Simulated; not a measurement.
# CH₉InOSi₂: single points with varied inputs, part 2 of 2

Gaussian basis; the settings change from run to run. Earlier steps stand in the parts before.

## 8. PBE-QIDH/def2-TZVPP

This run has charge -1, multiplicity 2, atoms shaken by 0.15 Å, high accuracy.

Contents of in.yaml:

```yaml
crystal:
  periodic: [false, false, false]
  atoms:
    - {symbol: Si, position_ang: [-1.442840, 1.274178, 0.515667]}
    - {symbol: O, position_ang: [0.144092, 0.819997, 0.688671]}
    - {symbol: C, position_ang: [0.453482, -0.487227, 0.438158]}
    - {symbol: Si, position_ang: [2.272067, -0.483103, 0.073697]}
    - {symbol: In, position_ang: [-0.844455, -1.446350, -1.200810]}
    - {symbol: H, position_ang: [-1.693208, 2.820994, 0.513503]}
    - {symbol: H, position_ang: [-2.383299, 0.801515, -0.171016]}
    - {symbol: H, position_ang: [-1.826043, 1.032816, 2.475939]}
    - {symbol: H, position_ang: [0.282253, -0.804377, 1.529821]}
    - {symbol: H, position_ang: [3.192641, 0.109324, 0.971306]}
    - {symbol: H, position_ang: [2.530583, 0.255086, -1.189943]}
    - {symbol: H, position_ang: [2.333734, -1.864793, -0.320917]}
    - {symbol: H, position_ang: [-1.230075, -0.290662, -2.728887]}
    - {symbol: H, position_ang: [-1.793099, -2.644366, -0.753586]}
basis:
  gaussian: {orbitals: def2-TZVPP}
total_charge: -1
magnetization: {spin_polarized: true, initial_magnetization: 1}
hamiltonian: {xc: {name: PBE-QIDH}}
accuracy: high
output: {forces: true}
```

Run with:

```
> dft run in.yaml --threads 2 --pin off --events-out ev --progress --plain --max-ram 32768MiB --backend cuda --devices 0, --max-vram 18GiB
```

What it wrote, shortened:

```text
Functional definition: PBE-QIDH
  name "PBE-QIDH"
  cite "Brémond, Sancho-García, Pérez-Jiménez & Adamo, J. Chem. Phys. 141, 031101 (2014) doi:10.1063/1.4890314"
  cite "Perdew, Burke & Ernzerhof, Phys. Rev. Lett. 77, 3865 (1996) doi:10.1103/PhysRevLett.77.3865"
[...]
5940 factors; integrals over basis functions are off by at most 6.0e-8 eV
[...]
mean field -24126.72241789 eV, -886.6406951777 hartree, gradient 7.0e-8 eV, S^2 0.757025; 0 other end points of the search recorded, 0 dependent functions left out
16 core orbitals not correlated: weight in the atoms' cores, before any rotation towards them, 1.000 or more for the frozen orbitals, at most 0.000 for the correlated occupied ones
reference -24126.72241980 eV, -886.6406952477 hartree; 21, 20 occupied and 285, 286 virtual orbitals, 5940 factors
second order -30.47216608 eV of doubles, -0.00000000 eV of singles
[...]
Atom 4 at    -0.844455    -1.446350    -1.200810 Å, force     1.925502     1.508350    -1.655850 eV/Å
Atom 5 at    -1.693208     2.820994     0.513503 Å, force     0.743654    -1.166518    -0.319394 eV/Å
Atom 6 at    -2.383299     0.801515    -0.171016 Å, force    -4.493088    -2.935966    -3.724816 eV/Å
Atom 7 at    -1.826043     1.032816     2.475939 Å, force     0.043960     0.175240    -2.948768 eV/Å
Atom 8 at     0.282253    -0.804377     1.529821 Å, force     0.382898    -1.594130    -1.592983 eV/Å
Atom 9 at     3.192641     0.109324     0.971306 Å, force     0.932244     0.263934     1.297440 eV/Å
Atom 10 at     2.530583     0.255086    -1.189943 Å, force    -0.061451     0.134345    -0.005908 eV/Å
Atom 11 at     2.333734    -1.864793    -0.320917 Å, force     1.132891    -1.063083     0.155227 eV/Å
Atom 12 at    -1.230075    -0.290662    -2.728887 Å, force     0.253452    -0.707562     1.482146 eV/Å
Atom 13 at    -1.793099    -2.644366    -0.753586 Å, force    -1.454087    -1.353965     0.586770 eV/Å
Dipole moment:     0.189297     0.218397     0.167822 e Å
```

It took 22 s on 1 × H100 (card shared with other runs) with 2 threads of AMD EPYC 7R13, shared host; peak host memory 4.7 GiB.

Largest force 10.472 eV/Å, ⟨S²⟩ 0.757.

## 9. r2SCANh/ANO-RCC-VTZP

Set apart from the defaults: unrestricted orbitals, atoms shaken by 0.03 Å, high accuracy, the search for lower states set to off.

Contents of in.yaml:

```yaml
crystal:
  periodic: [false, false, false]
  atoms:
    - {symbol: Si, position_ang: [-1.490397, 1.401978, 0.758260]}
    - {symbol: O, position_ang: [0.131305, 1.100169, 0.615103]}
    - {symbol: C, position_ang: [0.400354, -0.275993, 0.390884]}
    - {symbol: Si, position_ang: [2.228213, -0.388083, -0.116428]}
    - {symbol: In, position_ang: [-0.930419, -1.156764, -1.162375]}
    - {symbol: H, position_ang: [-1.745922, 2.883767, 0.641722]}
    - {symbol: H, position_ang: [-2.275360, 0.611099, -0.177100]}
    - {symbol: H, position_ang: [-1.977366, 1.008909, 2.119389]}
    - {symbol: H, position_ang: [0.223592, -0.812852, 1.339673]}
    - {symbol: H, position_ang: [3.114209, 0.072942, 0.938238]}
    - {symbol: H, position_ang: [2.490807, 0.279477, -1.395761]}
    - {symbol: H, position_ang: [2.490550, -1.825534, -0.298555]}
    - {symbol: H, position_ang: [-0.915605, -0.374097, -2.803347]}
    - {symbol: H, position_ang: [-1.799441, -2.568903, -0.837286]}
basis:
  gaussian: {orbitals: ANO-RCC-VTZP}
magnetization: {spin_polarized: true, initial_magnetization: 0}
hamiltonian: {xc: {name: r2SCANh}}
accuracy: high
scf: {lower_state_search: off}
output: {forces: true}
```

Launched as before.

What it wrote, shortened:

```text
Functional definition: r2SCANh
  name "r2SCANh"
  cite "Bursch, Neugebauer, Ehlert & Grimme, J. Chem. Phys. 156, 134105 (2022) doi:10.1063/5.0086040"
  cite "Furness, Kaplan, Ning, Perdew & Sun, J. Phys. Chem. Lett. 11, 8208 (2020) doi:10.1021/acs.jpclett.0c02405"
  cite "Furness, Kaplan, Ning, Perdew & Sun, J. Phys. Chem. Lett. 11, 9248 (2020) doi:10.1021/acs.jpclett.0c03077"
  parent r2scan
[...]
6163 factors; integrals over basis functions are off by at most 5.1e-9 eV
[...]
mean field -179046.56560584 eV, -6579.8399238934 hartree, gradient 3.0e-8 eV, S^2 0.000000; 0 other end points of the search recorded, 0 dependent functions left out
[...]
reference -179046.56561609 eV, -6579.8399242702 hartree; 50, 50 occupied and 272, 272 virtual orbitals, 6163 factors
Total energy: -179046.56561609 eV, -6579.8399242702 hartree
Relativity: scalar
[...]
Atom 6 at    -2.275360     0.611099    -0.177100 Å, force    -0.261950    -0.451822    -0.766480 eV/Å
Atom 7 at    -1.977366     1.008909     2.119389 Å, force     0.053288    -0.112632    -0.265876 eV/Å
Atom 8 at     0.223592    -0.812852     1.339673 Å, force     0.201529    -0.138580    -0.297281 eV/Å
Atom 9 at     3.114209     0.072942     0.938238 Å, force     0.374703     0.369843     0.356562 eV/Å
Atom 10 at     2.490807     0.279477    -1.395761 Å, force    -0.000473     0.260711    -0.166094 eV/Å
Atom 11 at     2.490550    -1.825534    -0.298555 Å, force     0.117833    -0.329830    -0.115238 eV/Å
Atom 12 at    -0.915605    -0.374097    -2.803347 Å, force     0.000895    -0.376454     0.870297 eV/Å
Atom 13 at    -1.799441    -2.568903    -0.837286 Å, force    -0.230411    -0.347747     0.047374 eV/Å
Dipole moment:    -0.191424    -0.019161     0.129405 e Å
Checks for a lower state left out: stability, starts, cluster_reference, orbital_swaps, neighbouring_geometries, increment
```

Run time: 1.8 min. Hardware: 1 × H100 (card shared with other runs) with 2 threads of AMD EPYC 7R13, shared host; peak host memory 2.3 GiB.

Largest force 2.198 eV/Å, dipole 1.11 D, ⟨S²⟩ 0.000.

## 10. All runs side by side

```csv
level,charge,multiplicity,geometry,functions,energy (eV),time
PBE-QIDH/def2-TZVPP,0,3,shaken,322,-24134.449,14 s
r2SCAN50/def2-SVPD,0,1,relaxed,195,-24147.708,13 s
PBE0/def2-TZVPD,0,1,relaxed,300,-24150.598,5.5 s
PBE0-DH/def2-SVP,1,2,relaxed,135,-24127.935,29 s
wB97/def2-SVP,0,1,shaken,135,-24150.772,31 s
B97M-V/def2-SVP,1,2,relaxed,135,-24137.871,34 s
PBE-QIDH/def2-TZVPP,-1,2,shaken,322,-24136.880,22 s
r2SCANh/ANO-RCC-VTZP,0,1,shaken,322,-179046.566,1.8 min
```

## 11. Outcome

This closing draws on all 2 parts.

| quantity | value |
| --- | --- |
| runs | 8 |
| quickest | PBE0/def2-TZVPD, 5.5 s |
| slowest | r2SCANh/ANO-RCC-VTZP, 1.8 min |
| spread of total energies, same state and geometry | 2.9 eV |
| dipole, same state and geometry | 1.30 to 1.37 D |

Run time spans a factor of 19, from PBE0/def2-TZVPD to r2SCANh/ANO-RCC-VTZP. The jobs differ in tasks and options as well as level. At the PBE0-D4/def2-TZVP geometry and in the same state, runs without warnings or point charges leave forces up to 0.78 eV/Å (r2SCAN50/def2-SVPD), against 5.0 eV/Å where the atoms were moved.
